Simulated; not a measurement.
# Te₂Mo: a line through a two-coordinate scan

Aim: follow the energy of Te₂Mo (P-6m2, No. 187; 9 atoms in the cell) along one coordinate, amplitude of mode 10 (119 cm⁻¹), with the other held at amplitude of mode 15 (121 cm⁻¹) = −0.115 Å.

Program: an electronic-structure code. Level of theory: DFT LDA, scalar-relativistic, plane waves, PAW. These are calculated values, not measurements.

2 further runs of the same task are left out: 1 that didn't finish, 1 set aside as unsound or not needed.

**1. Starting point**

The structure is hexagonal, space group P-6m2 (No. 187). Conventional cell: a = 3.471 Å, b = 3.471 Å, c = 30.225 Å, α = 90.00°, β = 90.00°, γ = 120.00°. Te (site symmetry 3m) has 3 Mo at 2.69 Å as nearest neighbours. Around Mo (site symmetry 3m) lie 6 Te at 2.69 Å. Mo (site symmetry -6m2) is surrounded by 6 Te at 2.69 Å.

As a file:

```xyz
9
Lattice="3.4711 0.0000 0.0000 -1.7356 3.0061 0.0000 0.0000 0.0000 30.2247" Properties=species:S:1:pos:R:3 pbc="T T T"
Te    0.0000    0.0000   28.4280
Te    0.0000    2.0041   21.5505
Te    0.0000    2.0041    5.0843
Te    0.0000    2.0041   25.1404
Te    0.0000    2.0041    8.6743
Te    0.0000    0.0000    1.7967
Mo    0.0000    0.0000   23.3425
Mo    0.0000    0.0000    6.8822
Mo    0.0000    2.0041    0.0000
```

It goes back to an entry of the Materials Project, which need not be the stable form.

It is the result of an earlier relaxation at this level (volume 35.04 Å³/atom; gap on the mesh: 0.86 eV).

**2. Plan of the line**

The energy is mapped over two normal modes frozen in (zone-centre modes of the cell shown).

First coordinate, amplitude of mode 10 (119 cm⁻¹), largest displacement: 9 values from −0.216 Å. Second coordinate, amplitude of mode 15 (121 cm⁻¹), largest displacement: 9 values from −0.230 Å.

Nothing else is relaxed (the cell and all other modes fixed). Energies count from the relaxed high-symmetry cell. Points are written as (first, second).

The modes come from a phonon run on the reference cell, made beforehand.

The patterns, per unit of each coordinate (Å):

| atom | x1 | y1 | z1 | x2 | y2 | z2 |
| --- | --- | --- | --- | --- | --- | --- |
| Te1 | 1.000 | 0.000 | 0.000 | 0.000 | 1.000 | 0.000 |
| Te2 | -0.762 | 0.000 | 0.000 | 0.000 | 0.635 | 0.000 |
| Te3 | -0.763 | 0.000 | 0.000 | 0.000 | 0.676 | 0.000 |
| Te4 | 0.763 | 0.000 | 0.000 | 0.000 | -0.676 | 0.000 |
| Te5 | 0.762 | 0.000 | 0.000 | 0.000 | -0.635 | 0.000 |
| Te6 | -1.000 | 0.000 | 0.000 | 0.000 | -1.000 | 0.000 |
| Mo7 | -0.011 | 0.000 | 0.000 | 0.000 | -0.005 | 0.000 |
| Mo8 | 0.011 | 0.000 | 0.000 | 0.000 | 0.005 | 0.000 |
| Mo9 | 0.000 | 0.000 | 0.000 | 0.000 | 0.000 | 0.000 |

**3. Grid point (−0.216 Å, −0.115 Å)**

File input.yaml:

```yaml
crystal:
  lattice:
    - [3.4711457393, 0.0, 0.0]
    - [-1.7355728697, 3.0061003905, 0.0]
    - [0.0, 0.0, 30.2247056886]
  atoms:
    - { symbol: Te, position: [-0.0813550632, -0.0382555421, 0.9405541555] }
    - { symbol: Te, position: [0.3686211748, 0.6423871425, 0.7130078348] }
    - { symbol: Te, position: [0.3679059249, 0.6407950171, 0.1682157977] }
    - { symbol: Te, position: [0.2987607417, 0.6925383162, 0.8317842023] }
    - { symbol: Te, position: [0.2980454919, 0.6909461908, 0.2869921652] }
    - { symbol: Te, position: [0.0813550632, 0.0382555421, 0.0594458445] }
    - { symbol: Mo, position: [0.0007609978, 0.0002060683, 0.7722995421] }
    - { symbol: Mo, position: [-0.0007609978, -0.0002060683, 0.2277004579] }
    - { symbol: Mo, position: [0.3333333333, 0.6666666667, 0.0] }
basis:
  ecutwfc: 420
kpoints:
  mp_grid: { grid: [9, 9, 1] }
hamiltonian:
  xc: lda
  pseudopotentials: { kind: paw, paw: { folder: soft_1 } }
scf:
  occupations: { method: gaussian, width: 0.05 }
output:
  forces: true
  stress: true
  eigenvalues: true
```

On the command line:

```sh
dft run input.yaml --threads 4 --pin off --max-ram 8192MiB --backend cpu --events-out ev --progress --plain --runs-dir out
```

The program printed (excerpt; [...] marks lines left out):

```text
Warning: <dir> the record states the generating functional pbe (its physics header spells it `PBE`), which answers neither for hamiltonian.xc's functional nor for the lda family's — results may be inconsistent (PPs are generated against a specific XC)
[...]
Warning: RAYON_NUM_THREADS=4 ignored (pool sized by the plan → 4); use --threads N
[...]
Pseudopotentials: kind: paw
Pseudopotential: Te, paw, valence charge 16, recommended cutoff 420 eV (normal), <dir>
Pseudopotential: Mo, paw, valence charge 14, recommended cutoff 420 eV (normal), <dir>
Functional definition: SPW92
[...]
Crystal: 9 atoms, lattice volume = 315.383 Å³
Basis set: ecut = 420 eV, 6143 PW (Γ)
Bands: 83, of which v1, the nominal top of the filled ones, is band 69 counted from 1 (68 counted from 0)
Symmetry: 1 space group operations
Space group: P1 (ITA 1), of the structure as read, at distance tolerance 6.8e-5 Å
k-points: 41 of 81 (time reversal used)
[...]
SCF iter   1: F=—  HF=-55496.067121 eV  |F-HF|=—  |Δ(HF+E_count)|=         —  Δρ=4.12e-2  dr2=7.01e0  ethr=3.10e-3  ⟨swp⟩=10.2  Hψ=15410  notcnv=0  defer=8
[...]
SCF iter  13: F=-55493.916022 eV  HF=-55493.916022 eV  |F-HF|=6.65e-8  |Δ(HF+E_count)|=   1.96e-9  Δρ=2.33e-6  dr2=7.26e-8  ethr=7.25e-11  ⟨swp⟩=13.3  Hψ=13534  notcnv=0
[...]
SCF converged after 13 iterations
Free energy (F): -55493.916022 eV
[...]
E sigma→0 (E₀):  -55493.916022 eV
Fermi energy:    7.665380 eV
[...]
--- Forces (eV/Å), atoms counted from 1 ---
  atom   1  Te     1.69774838     0.96019079    -0.60155122
  atom   2  Te    -0.96345186     0.38359667    -0.24626781
  atom   3  Te    -0.95941946     0.41565494    -0.25308870
  atom   4  Te     1.23557401    -0.64925827     0.32477796
  atom   5  Te     1.22681652    -0.61406972     0.31068035
  atom   6  Te    -1.16345827    -0.60616915     0.42864848
  atom   7  Mo    -0.28321590     0.23441946    -0.08051304
  atom   8  Mo    -0.25892268     0.23914343    -0.05436170
[...]
--- Stress (GPa, compression-positive) ---
        0.444668      -0.002005       1.455637
       -0.002005       0.451664      -3.059012
        1.455637      -3.059012       1.992202
  P = ⅓ Tr σ = 0.9628 GPa (9.628 kbar)
--- Band table (eV; the first three rows and the last of 41) ---
[...]
```

It took 37 s on 4 threads of Arm Neoverse V1, shared host; peak memory 1.2 GiB.

On the map this point reads 0.84 eV.

**4. Grid point (−0.162 Å, −0.115 Å)**

File input.yaml:

```yaml
crystal:
  lattice:
    - [3.4711457393, 0.0, 0.0]
    - [-1.7355728697, 3.0061003905, 0.0]
    - [0.0, 0.0, 30.2247056886]
  atoms:
    - { symbol: Te, position: [-0.0657982402, -0.0382555421, 0.9405541555] }
    - { symbol: Te, position: [0.3567642739, 0.6423871425, 0.7130078348] }
    - { symbol: Te, position: [0.3560288208, 0.6407950171, 0.1682157977] }
    - { symbol: Te, position: [0.3106378458, 0.6925383162, 0.8317842023] }
    - { symbol: Te, position: [0.3099023928, 0.6909461908, 0.2869921652] }
    - { symbol: Te, position: [0.0657982402, 0.0382555421, 0.0594458445] }
    - { symbol: Mo, position: [0.0005965069, 0.0002060683, 0.7722995421] }
    - { symbol: Mo, position: [-0.0005965069, -0.0002060683, 0.2277004579] }
    - { symbol: Mo, position: [0.3333333333, 0.6666666667, 0.0] }
basis:
  ecutwfc: 420
kpoints:
  mp_grid: { grid: [9, 9, 1] }
hamiltonian:
  xc: lda
  pseudopotentials: { kind: paw, paw: { folder: soft_1 } }
scf:
  occupations: { method: gaussian, width: 0.05 }
output:
  forces: true
  stress: true
  eigenvalues: true
```

On the command line:

```sh
dft run input.yaml --threads 4 --pin off --max-ram 8192MiB --backend cpu --events-out ev --progress --plain --runs-dir out
```

The program printed (excerpt; [...] marks lines left out):

```text
Warning: <dir> the record states the generating functional pbe (its physics header spells it `PBE`), which answers neither for hamiltonian.xc's functional nor for the lda family's — results may be inconsistent (PPs are generated against a specific XC)
[...]
Warning: RAYON_NUM_THREADS=4 ignored (pool sized by the plan → 4); use --threads N
[...]
[... 4 set-up lines as earlier in the session ...]
[...]
Crystal: 9 atoms, lattice volume = 315.383 Å³
Basis set: ecut = 420 eV, 6143 PW (Γ)
Bands: 83, of which v1, the nominal top of the filled ones, is band 69 counted from 1 (68 counted from 0)
[... 2 set-up lines as earlier in the session ...]
k-points: 41 of 81 (time reversal used)
[...]
SCF iter   1: F=—  HF=-55496.375758 eV  |F-HF|=—  |Δ(HF+E_count)|=         —  Δρ=4.14e-2  dr2=7.09e0  ethr=3.10e-3  ⟨swp⟩=10.0  Hψ=15362  notcnv=0  defer=5
[...]
SCF iter  13: F=-55494.209732 eV  HF=-55494.209732 eV  |F-HF|=5.11e-8  |Δ(HF+E_count)|=   2.89e-8  Δρ=2.27e-6  dr2=5.74e-8  ethr=7.25e-11  ⟨swp⟩=11.5  Hψ=13565  notcnv=0
[...]
SCF converged after 13 iterations
Free energy (F): -55494.209732 eV
[...]
E sigma→0 (E₀):  -55494.209732 eV
Fermi energy:    7.656371 eV
[...]
--- Forces (eV/Å), atoms counted from 1 ---
  atom   1  Te     1.27788236     0.85377679    -0.38249154
  atom   2  Te    -0.72421258     0.44792082    -0.16004068
  atom   3  Te    -0.72140877     0.48242727    -0.16343739
  atom   4  Te     0.92877637    -0.58416432     0.20173769
  atom   5  Te     0.92186135    -0.55172435     0.19417834
  atom   6  Te    -0.87649119    -0.71780872     0.29273365
  atom   7  Mo    -0.21284799     0.10423217    -0.04493352
  atom   8  Mo    -0.19414462     0.10920318    -0.02644317
[...]
--- Stress (GPa, compression-positive) ---
        0.293289      -0.001970       1.090372
       -0.001970       0.289913      -3.067297
        1.090372      -3.067297       1.297411
  P = ⅓ Tr σ = 0.6269 GPa (6.269 kbar)
--- Band table (eV; the first three rows and the last of 41) ---
[...]
```

Run time: 38 s. Hardware: 4 threads of Arm Neoverse V1, shared host; peak memory 1.2 GiB.

On the map this point reads 0.55 eV.

**5. The run at (−0.108 Å, −0.115 Å)**

File input.yaml:

```yaml
crystal:
  lattice:
    - [3.4711457393, 0.0, 0.0]
    - [-1.7355728697, 3.0061003905, 0.0]
    - [0.0, 0.0, 30.2247056886]
  atoms:
    - { symbol: Te, position: [-0.0502414171, -0.0382555421, 0.9405541555] }
    - { symbol: Te, position: [0.344907373, 0.6423871425, 0.7130078348] }
    - { symbol: Te, position: [0.3441517167, 0.6407950171, 0.1682157977] }
    - { symbol: Te, position: [0.3225149499, 0.6925383162, 0.8317842023] }
    - { symbol: Te, position: [0.3217592937, 0.6909461908, 0.2869921652] }
    - { symbol: Te, position: [0.0502414171, 0.0382555421, 0.0594458445] }
    - { symbol: Mo, position: [0.000432016, 0.0002060683, 0.7722995421] }
    - { symbol: Mo, position: [-0.000432016, -0.0002060683, 0.2277004579] }
    - { symbol: Mo, position: [0.3333333333, 0.6666666667, 0.0] }
basis:
  ecutwfc: 420
kpoints:
  mp_grid: { grid: [9, 9, 1] }
hamiltonian:
  xc: lda
  pseudopotentials: { kind: paw, paw: { folder: soft_1 } }
scf:
  occupations: { method: gaussian, width: 0.05 }
output:
  forces: true
  stress: true
  eigenvalues: true
```

On the command line:

```sh
dft run input.yaml --threads 4 --pin off --max-ram 8192MiB --backend cpu --events-out ev --progress --plain --runs-dir out
```

The program printed (excerpt; [...] marks lines left out):

```text
Warning: <dir> the record states the generating functional pbe (its physics header spells it `PBE`), which answers neither for hamiltonian.xc's functional nor for the lda family's — results may be inconsistent (PPs are generated against a specific XC)
[...]
Warning: RAYON_NUM_THREADS=4 ignored (pool sized by the plan → 4); use --threads N
[...]
[... 4 set-up lines as earlier in the session ...]
[...]
Crystal: 9 atoms, lattice volume = 315.383 Å³
Basis set: ecut = 420 eV, 6143 PW (Γ)
Bands: 83, of which v1, the nominal top of the filled ones, is band 69 counted from 1 (68 counted from 0)
[... 2 set-up lines as earlier in the session ...]
k-points: 41 of 81 (time reversal used)
[...]
SCF iter   1: F=—  HF=-55496.596943 eV  |F-HF|=—  |Δ(HF+E_count)|=         —  Δρ=4.15e-2  dr2=7.16e0  ethr=3.10e-3  ⟨swp⟩=10.0  Hψ=15354  notcnv=0  defer=3
[...]
SCF iter  13: F=-55494.420051 eV  HF=-55494.420051 eV  |F-HF|=4.32e-8  |Δ(HF+E_count)|=   2.31e-8  Δρ=2.26e-6  dr2=5.00e-8  ethr=7.25e-11  ⟨swp⟩=11.7  Hψ=13889  notcnv=0
[...]
SCF converged after 13 iterations
Free energy (F): -55494.420051 eV
[...]
E sigma→0 (E₀):  -55494.420051 eV
Fermi energy:    7.652034 eV
[...]
--- Forces (eV/Å), atoms counted from 1 ---
  atom   1  Te     0.85396182     0.77739484    -0.22597723
  atom   2  Te    -0.48354758     0.49397810    -0.09846295
  atom   3  Te    -0.48178200     0.53025810    -0.09942903
  atom   4  Te     0.62014620    -0.53753360     0.11388631
  atom   5  Te     0.61537010    -0.50707015     0.11095754
  atom   6  Te    -0.58605206    -0.79791218     0.19571029
  atom   7  Mo    -0.14210241     0.01100733    -0.01951426
  atom   8  Mo    -0.12940801     0.01614940    -0.00648840
[...]
--- Stress (GPa, compression-positive) ---
        0.182473      -0.001535       0.726378
       -0.001535       0.174903      -3.073190
        0.726378      -3.073190       0.801016
  P = ⅓ Tr σ = 0.3861 GPa (3.861 kbar)
--- Band table (eV; the first three rows and the last of 41) ---
[...]
```

Run time: 39 s. Hardware: 4 threads of Arm Neoverse V1, shared host; peak memory 1.2 GiB.

Energy on the map's scale: 0.34 eV.

**6. The run at (−0.054 Å, −0.115 Å)**

File input.yaml:

```yaml
crystal:
  lattice:
    - [3.4711457393, 0.0, 0.0]
    - [-1.7355728697, 3.0061003905, 0.0]
    - [0.0, 0.0, 30.2247056886]
  atoms:
    - { symbol: Te, position: [-0.0346845941, -0.0382555421, 0.9405541555] }
    - { symbol: Te, position: [0.3330504721, 0.6423871425, 0.7130078348] }
    - { symbol: Te, position: [0.3322746126, 0.6407950171, 0.1682157977] }
    - { symbol: Te, position: [0.334392054, 0.6925383162, 0.8317842023] }
    - { symbol: Te, position: [0.3336161945, 0.6909461908, 0.2869921652] }
    - { symbol: Te, position: [0.0346845941, 0.0382555421, 0.0594458445] }
    - { symbol: Mo, position: [0.0002675251, 0.0002060683, 0.7722995421] }
    - { symbol: Mo, position: [-0.0002675251, -0.0002060683, 0.2277004579] }
    - { symbol: Mo, position: [0.3333333333, 0.6666666667, 0.0] }
basis:
  ecutwfc: 420
kpoints:
  mp_grid: { grid: [9, 9, 1] }
hamiltonian:
  xc: lda
  pseudopotentials: { kind: paw, paw: { folder: soft_1 } }
scf:
  occupations: { method: gaussian, width: 0.05 }
output:
  forces: true
  stress: true
  eigenvalues: true
```

On the command line:

```sh
dft run input.yaml --threads 4 --pin off --max-ram 8192MiB --backend cpu --events-out ev --progress --plain --runs-dir out
```

The program printed (excerpt; [...] marks lines left out):

```text
Warning: <dir> the record states the generating functional pbe (its physics header spells it `PBE`), which answers neither for hamiltonian.xc's functional nor for the lda family's — results may be inconsistent (PPs are generated against a specific XC)
[...]
Warning: RAYON_NUM_THREADS=4 ignored (pool sized by the plan → 4); use --threads N
[...]
[... 4 set-up lines as earlier in the session ...]
[...]
Crystal: 9 atoms, lattice volume = 315.383 Å³
Basis set: ecut = 420 eV, 6143 PW (Γ)
Bands: 83, of which v1, the nominal top of the filled ones, is band 69 counted from 1 (68 counted from 0)
[... 2 set-up lines as earlier in the session ...]
k-points: 41 of 81 (time reversal used)
[...]
SCF iter   1: F=—  HF=-55496.730086 eV  |F-HF|=—  |Δ(HF+E_count)|=         —  Δρ=4.15e-2  dr2=7.19e0  ethr=3.10e-3  ⟨swp⟩=9.9  Hψ=15306  notcnv=0  defer=5
[...]
SCF iter  13: F=-55494.546444 eV  HF=-55494.546444 eV  |F-HF|=3.06e-8  |Δ(HF+E_count)|=   2.27e-8  Δρ=1.98e-6  dr2=3.70e-8  ethr=7.25e-11  ⟨swp⟩=3.0  Hψ=10479  notcnv=0
[...]
SCF converged after 13 iterations
Free energy (F): -55494.546444 eV
[...]
E sigma→0 (E₀):  -55494.546444 eV
Fermi energy:    7.650817 eV
[...]
--- Forces (eV/Å), atoms counted from 1 ---
  atom   1  Te     0.42756550     0.73141614    -0.13207440
  atom   2  Te    -0.24198688     0.52165278    -0.06148253
  atom   3  Te    -0.24113944     0.55901772    -0.06110125
  atom   4  Te     0.31035249    -0.50949799     0.06112554
  atom   5  Te     0.30791953    -0.48023355     0.06109600
  atom   6  Te    -0.29351710    -0.84611938     0.13753395
  atom   7  Mo    -0.07111163    -0.04502031    -0.00423681
  atom   8  Mo    -0.06469834    -0.03977854     0.00550713
[...]
--- Stress (GPa, compression-positive) ---
        0.114901      -0.000834       0.363049
       -0.000834       0.106129      -3.076714
        0.363049      -3.076714       0.503181
  P = ⅓ Tr σ = 0.2414 GPa (2.414 kbar)
--- Band table (eV; the first three rows and the last of 41) ---
[...]
```

Run time: 39 s. Hardware: 4 threads of Arm Neoverse V1, shared host; peak memory 1.2 GiB.

Energy on the map's scale: 0.21 eV.

**7. Point (0.000 Å, −0.115 Å)**

File input.yaml:

```yaml
crystal:
  lattice:
    - [3.4711457393, 0.0, 0.0]
    - [-1.7355728697, 3.0061003905, 0.0]
    - [0.0, 0.0, 30.2247056886]
  atoms:
    - { symbol: Te, position: [-0.019127771, -0.0382555421, 0.9405541555] }
    - { symbol: Te, position: [0.3211935712, 0.6423871425, 0.7130078348] }
    - { symbol: Te, position: [0.3203975085, 0.6407950171, 0.1682157977] }
    - { symbol: Te, position: [0.3462691581, 0.6925383162, 0.8317842023] }
    - { symbol: Te, position: [0.3454730954, 0.6909461908, 0.2869921652] }
    - { symbol: Te, position: [0.019127771, 0.0382555421, 0.0594458445] }
    - { symbol: Mo, position: [0.0001030342, 0.0002060683, 0.7722995421] }
    - { symbol: Mo, position: [-0.0001030342, -0.0002060683, 0.2277004579] }
    - { symbol: Mo, position: [0.3333333333, 0.6666666667, 0.0] }
basis:
  ecutwfc: 420
kpoints:
  mp_grid: { grid: [9, 9, 1] }
hamiltonian:
  xc: lda
  pseudopotentials: { kind: paw, paw: { folder: soft_1 } }
scf:
  occupations: { method: gaussian, width: 0.05 }
output:
  forces: true
  stress: true
  eigenvalues: true
```

On the command line:

```sh
dft run input.yaml --threads 4 --pin off --max-ram 8192MiB --backend cpu --events-out ev --progress --plain --runs-dir out
```

The program printed (excerpt; [...] marks lines left out):

```text
Warning: <dir> the record states the generating functional pbe (its physics header spells it `PBE`), which answers neither for hamiltonian.xc's functional nor for the lda family's — results may be inconsistent (PPs are generated against a specific XC)
[...]
Warning: RAYON_NUM_THREADS=4 ignored (pool sized by the plan → 4); use --threads N
[...]
[... 4 set-up lines as earlier in the session ...]
[...]
Crystal: 9 atoms, lattice volume = 315.383 Å³
Basis set: ecut = 420 eV, 6143 PW (Γ)
Bands: 83, of which v1, the nominal top of the filled ones, is band 69 counted from 1 (68 counted from 0)
Symmetry: 2 space group operations
Space group: Cm (ITA 8), of the structure as read, at distance tolerance 6.8e-5 Å
k-points: 25 of 81 (time reversal used)
[...]
SCF iter   1: F=—  HF=-55496.774664 eV  |F-HF|=—  |Δ(HF+E_count)|=         —  Δρ=4.16e-2  dr2=7.21e0  ethr=3.10e-3  ⟨swp⟩=9.8  Hψ=9310  notcnv=0  defer=3
[...]
SCF iter  13: F=-55494.588608 eV  HF=-55494.588608 eV  |F-HF|=3.09e-8  |Δ(HF+E_count)|=   6.30e-9  Δρ=1.82e-6  dr2=3.76e-8  ethr=7.25e-11  ⟨swp⟩=13.2  Hψ=7816  notcnv=0
[...]
SCF converged after 13 iterations
Free energy (F): -55494.588608 eV
[...]
E sigma→0 (E₀):  -55494.588608 eV
Fermi energy:    7.650419 eV
[...]
--- Forces (eV/Å), atoms counted from 1 ---
  atom   1  Te    -0.00000000     0.71606432    -0.10077624
  atom   2  Te    -0.00000000     0.53088562    -0.04919045
  atom   3  Te    -0.00000000     0.56861068    -0.04830913
  atom   4  Te     0.00000000    -0.50014509     0.04354700
  atom   5  Te     0.00000000    -0.47127814     0.04443734
  atom   6  Te     0.00000000    -0.86221192     0.11814391
  atom   7  Mo     0.00000000    -0.06371042     0.00089390
  atom   8  Mo     0.00000000    -0.05843595     0.00954044
[...]
--- Stress (GPa, compression-positive) ---
        0.092171       0.000000       0.000000
        0.000000       0.083218      -3.077886
        0.000000      -3.077886       0.403880
  P = ⅓ Tr σ = 0.1931 GPa (1.931 kbar)
--- Band table (eV; the first three rows and the last of 25) ---
[...]
```

Wall time 23 s (4 threads of Arm Neoverse V1, shared host); peak memory 1.1 GiB.

Energy on the map's scale: 0.17 eV.

**8. The line in numbers**

```
amplitude of mode 10 (119 cm⁻¹), largest displacement (Å)  step  energy (eV)  slope (eV per Å)  pressure (GPa)  band gap on the k-mesh (eV)  largest force on an atom (eV/Å)
                                                   −0.216     3         0.84              −6.2            0.96                        0.752                             2.04
                                                   −0.162     4         0.55              −4.7            0.63                        0.803                             1.58
                                                   −0.108     5         0.34              −3.1            0.39                        0.826                             1.18
                                                   −0.054     6         0.21              −1.6            0.24                        0.835                             0.91
                                                    0.000     7         0.17               0.0            0.19                        0.840                             0.87
                                                    0.054     –         0.21               1.6            0.24                        0.835                             0.91
                                                    0.108     –         0.34               3.1            0.39                        0.826                             1.18
                                                    0.162     –         0.55               4.7            0.63                        0.803                             1.58
                                                    0.216     –         0.84               6.2            0.96                        0.752                             2.04
```

Energies count from the relaxed high-symmetry cell. Rows without a step come from runs not printed here or follow by symmetry. Slopes come from the forces (and the stress, where the cell changes), not from differences of energies.

In words: The lowest point of the line is at 0.000 Å, 0.17 eV from the zero. A fit to energies and slopes at the lowest point and its two neighbours puts the minimum at 0.0000 Å, with a curvature of about 29 eV per Å². The highest point computed, at −0.216 Å, lies 0.67 eV above the lowest. This is one cut through a surface in two coordinates; the map's lowest point lies off it. These runs have no spin-orbit coupling; with Te it would split and shift bands.

The gaps are Kohn-Sham values of a semilocal functional, not quasiparticle or optical gaps. Such gaps usually fall short of the measured ones; spin-orbit coupling, left out here, narrows gaps with Te, so the two errors partly cancel.
